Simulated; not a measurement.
**ZnCo3: magnetic states**

Aim, for ZnCo3: sweep the held total moment.

Computed with an electronic-structure code (DFT PBEsol, scalar-relativistic, plane waves, PAW, unless a step's input says otherwise).

4 further runs of the same task are left out: 4 that didn't finish. Runs told in other sessions of the task aren't counted.

## 1. The starting structure

The structure is tetragonal, space group I4/mmm (No. 139). Conventional cell: a = 3.571 Å, b = 3.571 Å, c = 7.167 Å, α = 90.00°, β = 90.00°, γ = 90.00°. Zn (site symmetry 4/mmm) has 12 Co at 2.52 to 2.53 Å in its first shell of neighbours. Co (site symmetry -4m2) is surrounded by 8 Co at 2.52 to 2.53 Å and 4 Zn at 2.53 Å. Around Co (site symmetry 4/mmm) lie 4 Zn at 2.52 Å and 8 Co at 2.53 Å.

Structure file:

```cif
data_structure
_symmetry_space_group_name_H-M 'I4/mmm'
_symmetry_Int_Tables_number 139
_cell_length_a 3.5706
_cell_length_b 3.5706
_cell_length_c 7.1670
_cell_angle_alpha 90.000
_cell_angle_beta 90.000
_cell_angle_gamma 90.000
_cell_volume 91.38
loop_
_atom_site_label
_atom_site_type_symbol
_atom_site_symmetry_multiplicity
_atom_site_Wyckoff_symbol
_atom_site_fract_x
_atom_site_fract_y
_atom_site_fract_z
_atom_site_occupancy
Zn1 Zn 2 a 0.00000 0.00000 0.00000 1
Co1 Co 4 d 0.00000 0.50000 0.25000 1
Co2 Co 2 b 0.50000 0.50000 0.00000 1
```

Source of the structure: the Materials Project (structure only). It is taken as it stands there.

## 2. The base input

Input file input.yaml:

```yaml
crystal:
  lattice:
    - [-1.785316, 1.785316, 3.583517]
    - [1.785316, -1.785316, 3.583517]
    - [1.785316, 1.785316, -3.583517]
  atoms:
    - { symbol: Zn, position: [0.0, 0.0, 0.0] }
    - { symbol: Co, position: [0.75, 0.25, 0.5], spin: 1.69 }
    - { symbol: Co, position: [0.25, 0.75, 0.5], spin: 1.69 }
    - { symbol: Co, position: [0.5, 0.5, 0.0], spin: 1.85 }
basis:
  ecutwfc: 420
kpoints:
  mp_grid: { grid: [16, 16, 16] }
hamiltonian:
  xc: pbesol
scf:
  occupations: { method: gaussian, width: 0.1 }
output:
  forces: true
  stress: true
  eigenvalues: true
  populations: true
magnetization:
  spin_polarized: true
```

It was run beforehand and gave: -4639.9068 eV/atom at zero smearing, pressure -7.61 GPa, largest force 0.000 eV/Å, no gap on the mesh, site moments Co +1.53 (×2), Co +1.67 μB, in 15 SCF cycles and 52 s.

## 3. Held total moment: 0 μB

Input file input.yaml:

```yaml
crystal:
  lattice:
    - [-1.785316, 1.785316, 3.583517]
    - [1.785316, -1.785316, 3.583517]
    - [1.785316, 1.785316, -3.583517]
  atoms:
    - { symbol: Zn, position: [0.0, 0.0, 0.0] }
    - { symbol: Co, position: [0.75, 0.25, 0.5] }
    - { symbol: Co, position: [0.25, 0.75, 0.5] }
    - { symbol: Co, position: [0.5, 0.5, 0.0] }
basis:
  ecutwfc: 420
kpoints:
  mp_grid: { grid: [16, 16, 16] }
hamiltonian:
  xc: pbesol
scf:
  occupations: { method: gaussian, width: 0.1 }
  lower_state_search: "off"
output:
  forces: true
  stress: true
  eigenvalues: true
magnetization:
  spin_polarized: true
  initial_magnetization: 0.0
  spin_locking: { lock_magnetization: hard }
```

The run is started by

```sh
dft run input.yaml --threads 1 --pin off --max-ram 2560MiB --backend cpu --events-out ev --progress --plain --runs-dir out
```

Log (excerpt; [...] marks lines left out):

```text
Warning: output.stress: scf.convergence.dr2_threshold = 1e-7 eV (the SCF's general default) is looser than the 4e-10 eV advised for a printed stress (1e-10 eV for each atom of the cell: 4). What an SCF threshold leaves in a stress goes as its square root, and in the free energy as the [...]
Warning: RAYON_NUM_THREADS=1 ignored (pool sized by the plan → 1); use --threads N
[...]
Pseudopotentials: kind: paw
Pseudopotential: Zn, paw, valence charge 12, recommended cutoff 420 eV (normal), Zn.paw
Pseudopotential: Co, paw, valence charge 17, recommended cutoff 420 eV (normal), Co.paw
Functional definition: PBEsol
[...]
Crystal: 4 atoms, lattice volume = 45.688 Å³
Basis set: ecut = 420 eV, 899 PW (Γ), exchange–correlation on 60×60×60 points (8 copies of the dense FFT grid, shifted against one another)
Bands: 38, of which v1, the nominal top of the filled ones, is band 32 counted from 1 (31 counted from 0)
Symmetry: 16 space group operations
Space group: I4/mmm (ITA 139), of the structure as read, at distance tolerance 3.6e-5 Å
k-points: 349 of 4096
[...]
SCF iter   1: F=—  HF=-18559.887790 eV  |F-HF|=—  |Δ(HF+E_count)|=         —  Δρ=3.43e-2 (↑3.43e-2 ↓3.43e-2)  dr2=2.24e0  dr2_m=0.00e0  M=0.000 μB ∫|m|=0.000 μB  β_m=0.30  ethr=3.10e-3  ⟨swp⟩=5.6  Hψ=41508  notcnv=0
[...]
spin=Collinear: Kerker preconditioning applied to the charge; magnetization (m = ρ↑ − ρ↓) channel mixes plain (no charge-response kernel on spin).
[...]
SCF iter  16: F=-18559.237660 eV  HF=-18559.237660 eV  |F-HF|=8.57e-8  |Δ(HF+E_count)|=   4.13e-9  Δρ=7.72e-6 (↑7.72e-6 ↓7.72e-6)  dr2=9.33e-8  dr2_m=0.00e0  M=0.000 μB ∫|m|=0.000 μB  ethr=1.59e-10  ⟨swp⟩=6.6  Hψ=41171  notcnv=0
[...]
SCF converged after 16 iterations
Stability checked in part: among states of this total moment the steps that led to this state did not find it unstable. No probe was made; neither looks for a lower state of another moment (fixed_total_moment; see scf.lower_state_search)
Magnetization: 0.0000 μB (31.5000 up, 31.5000 down)
Absolute magnetization: 0.0000 μB (∫|ρ↑−ρ↓|)
Spin contamination: 0.0000 ħ² per cell (⟨S²⟩ above its minimum at these occupations)
Per-site moments (μB) at R_I (Å): [(0.0, 1.041487466382695), (0.0, 1.041487466382695), (0.0, 1.041487466382695), (0.0, 1.041487466382695)]
Free energy (F): -18559.237660 eV
[...]
E sigma→0 (E₀):  -18559.223250 eV
Entropy (-TS):   -0.028820 eV (-7.205 meV/atom)
Fermi energy:    16.507683 (↑ 16.507683, ↓ 16.507683) eV
[...]
--- Forces (eV/Å), atoms counted from 1 ---
  atom   1  Zn     0.00000000     0.00000000     0.00000000
  atom   2  Co     0.00000000     0.00000000     0.00000000
  atom   3  Co     0.00000000     0.00000000     0.00000000
  atom   4  Co     0.00000000     0.00000000    -0.00000000
[...]
--- Stress (GPa, compression-positive) ---
      -15.265500      -0.000000       0.000000
       -0.000000     -15.265500      -0.000000
       -0.000000       0.000000     -15.875697
  P = ⅓ Tr σ = -15.4689 GPa (-154.689 kbar)
--- Band table (eV; the first three rows and the last of 698) ---
[...]
```

Run time: 17 s. Hardware: 1 thread of AMD EPYC 9R45 (Zen 5), shared host; peak memory 0.96 GiB.

This run gives -4639.8058 eV/atom at zero smearing, pressure -15.47 GPa and no gap on the mesh. The log warns that no starting moments were given.

## 4. Held total moment set to 1.5 μB

input.yaml: that of step 3 with these lines changed.

```diff
@@ -25,3 +25,3 @@
   spin_polarized: true
-  initial_magnetization: 0.0
+  initial_magnetization: 1.5
   spin_locking: { lock_magnetization: hard }
```

The run is started by

```sh
dft run input.yaml --threads 1 --pin off --max-ram 2560MiB --backend cpu --events-out ev --progress --plain --runs-dir out
```

Log (excerpt; [...] marks lines left out):

```text
Warning: output.stress: scf.convergence.dr2_threshold = 1e-7 eV (the SCF's general default) is looser than the 4e-10 eV advised for a printed stress (1e-10 eV for each atom of the cell: 4). What an SCF threshold leaves in a stress goes as its square root, and in the free energy as the [...]
Warning: RAYON_NUM_THREADS=1 ignored (pool sized by the plan → 1); use --threads N
[...]
Pseudopotentials: kind: paw
Pseudopotential: Zn, paw, valence charge 12, recommended cutoff 420 eV (normal), Zn.paw
Pseudopotential: Co, paw, valence charge 17, recommended cutoff 420 eV (normal), Co.paw
Functional definition: PBEsol
[...]
Crystal: 4 atoms, lattice volume = 45.688 Å³
Basis set: ecut = 420 eV, 899 PW (Γ), exchange–correlation on 60×60×60 points (8 copies of the dense FFT grid, shifted against one another)
Bands: 39, of which v1, the nominal top of the filled ones, is band 32 counted from 1 (31 counted from 0)
Symmetry: 16 space group operations
Space group: I4/mmm (ITA 139), of the structure as read, at distance tolerance 3.6e-5 Å
[...]
Magnetization: 1.5000 μB (32.2500 up, 30.7500 down)
Absolute magnetization: 1.7263 μB (∫|ρ↑−ρ↓|, with the PAW one-centre terms)
Spin contamination: 0.0258 ħ² per cell (⟨S²⟩ above its minimum at these occupations)
Per-site moments (μB) at R_I (Å): [(-0.01933368937792213, 1.041487466382695), (0.6369696521088697, 1.041487466382695), (0.6369696521088698, 1.041487466382695), (0.32400515259563695, 1.041487466382695)]
Free energy (F): -18559.272024 eV
[...]
E sigma→0 (E₀):  -18559.249399 eV
Entropy (-TS):   -0.045249 eV (-11.312 meV/atom)
Fermi energy:    16.549509 (↑ 16.500764, ↓ 16.598255) eV
[...]
--- Forces (eV/Å), atoms counted from 1 ---
  atom   1  Zn     0.00000000     0.00000000     0.00000000
  atom   2  Co     0.00000000    -0.00000000     0.00000000
  atom   3  Co     0.00000000     0.00000000     0.00000000
  atom   4  Co     0.00000000    -0.00000000     0.00000000
[...]
--- Stress (GPa, compression-positive) ---
      -14.788331       0.000000       0.000000
        0.000000     -14.788331       0.000000
       -0.000000       0.000000     -13.246329
  P = ⅓ Tr σ = -14.2743 GPa (-142.743 kbar)
--- Band table (eV; the first three rows and the last of 698) ---
[...]
```

Wall time 38 s (1 thread of AMD EPYC 9R45 (Zen 5), shared host); peak memory 1.1 GiB.

Result: -4639.8123 eV/atom at zero smearing, pressure -14.27 GPa and no gap on the mesh. Site moments in spheres: Co +0.64 (×2), Co +0.32 μB; cell moment 1.50 μB.

## 5. Held total moment set to 3 μB

input.yaml: that of step 4 with these lines changed.

```diff
@@ -25,3 +25,3 @@
   spin_polarized: true
-  initial_magnetization: 1.5
+  initial_magnetization: 3.0
   spin_locking: { lock_magnetization: hard }
```

The run is started by

```sh
dft run input.yaml --threads 1 --pin off --max-ram 2560MiB --backend cpu --events-out ev --progress --plain --runs-dir out
```

Log (excerpt; [...] marks lines left out):

```text
[...]
SCF converged after 18 iterations
Stability checked in part: among states of this total moment the steps that led to this state did not find it unstable. No probe was made; neither looks for a lower state of another moment (fixed_total_moment; see scf.lower_state_search)
an eigenvalue changed by more than its tolerance at an iteration that met the thresholds in force, so the SCF went on 1 time: the last check found none over its tolerance
Magnetization: 3.0000 μB (33.0000 up, 30.0000 down)
Absolute magnetization: 3.4471 μB (∫|ρ↑−ρ↓|, with the PAW one-centre terms)
Spin contamination: 0.0538 ħ² per cell (⟨S²⟩ above its minimum at these occupations)
Per-site moments (μB) at R_I (Å): [(-0.04161841672909355, 1.041487466382695), (1.0281439147645535, 1.041487466382695), (1.028143914764554, 1.041487466382695), (1.1452843729836466, 1.041487466382695)]
Free energy (F): -18559.436105 eV
[...]
E sigma→0 (E₀):  -18559.414815 eV
Entropy (-TS):   -0.042580 eV (-10.645 meV/atom)
Fermi energy:    16.603601 (↑ 16.443387, ↓ 16.763815) eV
[...]
--- Forces (eV/Å), atoms counted from 1 ---
  atom   1  Zn     0.00000000     0.00000000     0.00000000
  atom   2  Co     0.00000000     0.00000000     0.00000000
  atom   3  Co     0.00000000     0.00000000     0.00000000
  atom   4  Co     0.00000000     0.00000000     0.00000000
[...]
--- Stress (GPa, compression-positive) ---
      -12.169255       0.000000       0.000000
        0.000000     -12.169255       0.000000
        0.000000       0.000000     -11.001592
  P = ⅓ Tr σ = -11.7800 GPa (-117.800 kbar)
--- Band table (eV; the first three rows and the last of 698) ---
[...]
```

Run time: 45 s. Hardware: 1 thread of AMD EPYC 9R45 (Zen 5), shared host; peak memory 1.1 GiB.

This run gives -4639.8537 eV/atom at zero smearing, pressure -11.78 GPa and no gap on the mesh. Site moments in spheres: Co +1.03 (×2), Co +1.15 μB; cell moment 3.00 μB.

## 6. Held total moment: 4.5 μB

input.yaml: that of step 5 with these lines changed.

```diff
@@ -25,3 +25,3 @@
   spin_polarized: true
-  initial_magnetization: 3.0
+  initial_magnetization: 4.5
   spin_locking: { lock_magnetization: hard }
```

The run is started by

```sh
dft run input.yaml --threads 1 --pin off --max-ram 2560MiB --backend cpu --events-out ev --progress --plain --runs-dir out
```

Log (excerpt; [...] marks lines left out):

```text
[...]
SCF converged after 16 iterations
Stability checked in part: among states of this total moment the steps that led to this state did not find it unstable. No probe was made; neither looks for a lower state of another moment (fixed_total_moment; see scf.lower_state_search)
Magnetization: 4.5000 μB (33.7500 up, 29.2500 down)
Absolute magnetization: 4.9433 μB (∫|ρ↑−ρ↓|, with the PAW one-centre terms)
Spin contamination: 0.0775 ħ² per cell (⟨S²⟩ above its minimum at these occupations)
Per-site moments (μB) at R_I (Å): [(-0.034430207081535005, 1.041487466382695), (1.514338709018633, 1.041487466382695), (1.5143387090186333, 1.041487466382695), (1.6571609001007142, 1.041487466382695)]
Free energy (F): -18559.641499 eV
[...]
E sigma→0 (E₀):  -18559.626490 eV
Entropy (-TS):   -0.030018 eV (-7.504 meV/atom)
Fermi energy:    16.834144 (↑ 16.818230, ↓ 16.850057) eV
[...]
--- Forces (eV/Å), atoms counted from 1 ---
  atom   1  Zn     0.00000000     0.00000000     0.00000000
  atom   2  Co     0.00000000    -0.00000000     0.00000000
  atom   3  Co     0.00000000     0.00000000     0.00000000
  atom   4  Co     0.00000000    -0.00000000    -0.00000000
[...]
--- Stress (GPa, compression-positive) ---
       -7.566960       0.000000       0.000000
        0.000000      -7.566960      -0.000000
       -0.000000      -0.000000      -8.241753
  P = ⅓ Tr σ = -7.7919 GPa (-77.919 kbar)
--- Band table (eV; the first three rows and the last of 698) ---
[...]
```

It took 36 s on 1 thread of AMD EPYC 9R45 (Zen 5), shared host; peak memory 1.1 GiB.

This run gives -4639.9066 eV/atom at zero smearing, pressure -7.79 GPa and no gap on the mesh. Site moments in spheres: Co +1.51 (×2), Co +1.66 μB; cell moment 4.50 μB.

[end of part 1 of 2]
